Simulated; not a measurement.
# Ge2H4 (triplet): trial inputs and their diagnosis at a displaced geometry (v2)

3 inputs are run for Ge2H4 (triplet) as typed; the log has to tell whether the result can be used and what must change.

Program: an electronic-structure code, Gaussian basis. Level of theory: the settings change from run to run. These are calculated values, not measurements.

15 further runs of the same task are left out: 4 that didn't finish, 11 set aside as unsound or not needed.

## 1. The system

The geometry is a PBE0/def2-TZVP stationary point (not a proven minimum) with its atoms shifted at random (size 0.100 Å). No spin-orbit coupling is included. 

6 atoms, charge 0, spin multiplicity 3.

Atoms are counted from 1 here; the program's logs count them from 0.

Bond lengths: Ge1–Ge2 2.449 Å, Ge1–H3 1.574 Å, Ge1–H4 1.624 Å, Ge2–H5 1.477 Å, Ge2–H6 1.575 Å. Angles: Ge2–Ge1–H3 109.2°, Ge2–Ge1–H4 109.8°, H3–Ge1–H4 106.4°, Ge1–Ge2–H5 118.8°, Ge1–Ge2–H6 115.4°, H5–Ge2–H6 109.2°.

## 2. Input 1

in.yaml reads:

```yaml
crystal:
  periodic: [false, false, false]
  atoms:
    - {symbol: Ge, position_ang: [0.100566, -0.002184, 1.222783]}
    - {symbol: Ge, position_ang: [-0.064308, 0.006190, -1.220870]}
    - {symbol: H, position_ang: [-0.697446, 1.226048, 1.799003]}
    - {symbol: H, position_ang: [-0.614337, -1.333785, 1.817217]}
    - {symbol: H, position_ang: [-0.717396, 1.151646, -1.886526]}
    - {symbol: H, position_ang: [-0.583866, -1.332655, -1.867560]}
basis:
  gaussian: {orbitals: cc-pVDZ}
magnetization: {spin_polarized: true, initial_magnetization: 3}
hamiltonian: {xc: {name: r2SCAN}}
correlation: {method: ccsd_t, electrons: outside_noble_gas}
accuracy: high
output: {forces: true}
```

Run with:

```console
$ dft run in.yaml --threads 1 --pin off --events-out ev --progress --plain --max-ram 2393MiB
```

Standard output:

```text
Error: a molecule whose nuclei and cores have a total charge of 68 cannot have a net charge of 0 together with 3 unpaired electrons
```

It took 0.03 s on 1 thread of Arm Neoverse V2, shared host.

Diagnosis: The run was refused. The number of unpaired electrons doesn't fit the electron count. Cure: make charge and initial_magnetization agree.

## 3. Input 2

in.yaml reads:

```yaml
crystal:
  periodic: [false, false, false]
  atoms:
    - {symbol: Ge, position_ang: [0.100566, -0.002184, 1.222783]}
    - {symbol: Ge, position_ang: [-0.064308, 0.006190, -1.220870]}
    - {symbol: H, position_ang: [-0.697446, 1.226048, 1.799003]}
    - {symbol: H, position_ang: [-0.614337, -1.333785, 1.817217]}
    - {symbol: H, position_ang: [-0.717396, 1.151646, -1.886526]}
    - {symbol: H, position_ang: [-0.583866, -1.332655, -1.867560]}
basis:
  gaussian: {orbitals: STO-3G}
magnetization: {spin_polarized: false, initial_magnetization: 2}
correlation: {method: ccsd_t, frozen_orbitals: {Ge: 9}}
```

Same command.

Standard output:

```text
Functional definition: HF
  name "HF"
  cite "Fock, Z. Phys. 61, 126 (1930) doi:10.1007/BF01340294"
  parent pbe
  exchange = exact_x
  correlation = 0
Error: "frozen_orbitals" has no count for H
```

Wall time 0.03 s (1 thread of Arm Neoverse V2, shared host).

What is wrong: The run was refused. The frozen-orbital counts are incomplete or too large. Cure: leave frozen_orbitals out, or give each element a count that its core has.

## 4. Input 3

in.yaml reads:

```yaml
crystal:
  periodic: [false, false, false]
  atoms:
    - {symbol: Ge, position_ang: [0.100566, -0.002184, 1.222783]}
    - {symbol: Ge, position_ang: [-0.064308, 0.006190, -1.220870]}
    - {symbol: H, position_ang: [-0.697446, 1.226048, 1.799003]}
    - {symbol: H, position_ang: [-0.614337, -1.333785, 1.817217]}
    - {symbol: H, position_ang: [-0.717396, 1.151646, -1.886526]}
    - {symbol: H, position_ang: [-0.583866, -1.332655, -1.867560]}
basis:
  gaussian: {orbitals: "6-31G*"}
magnetization: {spin_polarized: false, initial_magnetization: 2}
hamiltonian: {pseudopotentials: {relativity: scalar}}
correlation: {method: sc_nevpt2, electrons: outside_noble_gas}
```

Same command.

Standard output:

```text
Error: this correlation method needs an active space: name one as the reference
```

Wall time 0.03 s (1 thread of Arm Neoverse V2, shared host).

What is wrong: The run was refused. This method needs an active space and has none. Fix: add an active_space block.

## 5. Summary

```csv
input,level,ended,cause,time
1,CCSD(T)/cc-pVDZ,refused,the number of unpaired electrons doesn't fit the electron count,0.03 s
2,CCSD(T) on ROHF/STO-3G,refused,the frozen-orbital counts are incomplete or too large,0.03 s
3,'sc_nevpt2'/6-31G*,refused,this method needs an active space and has none,0.03 s
```

3 refused.
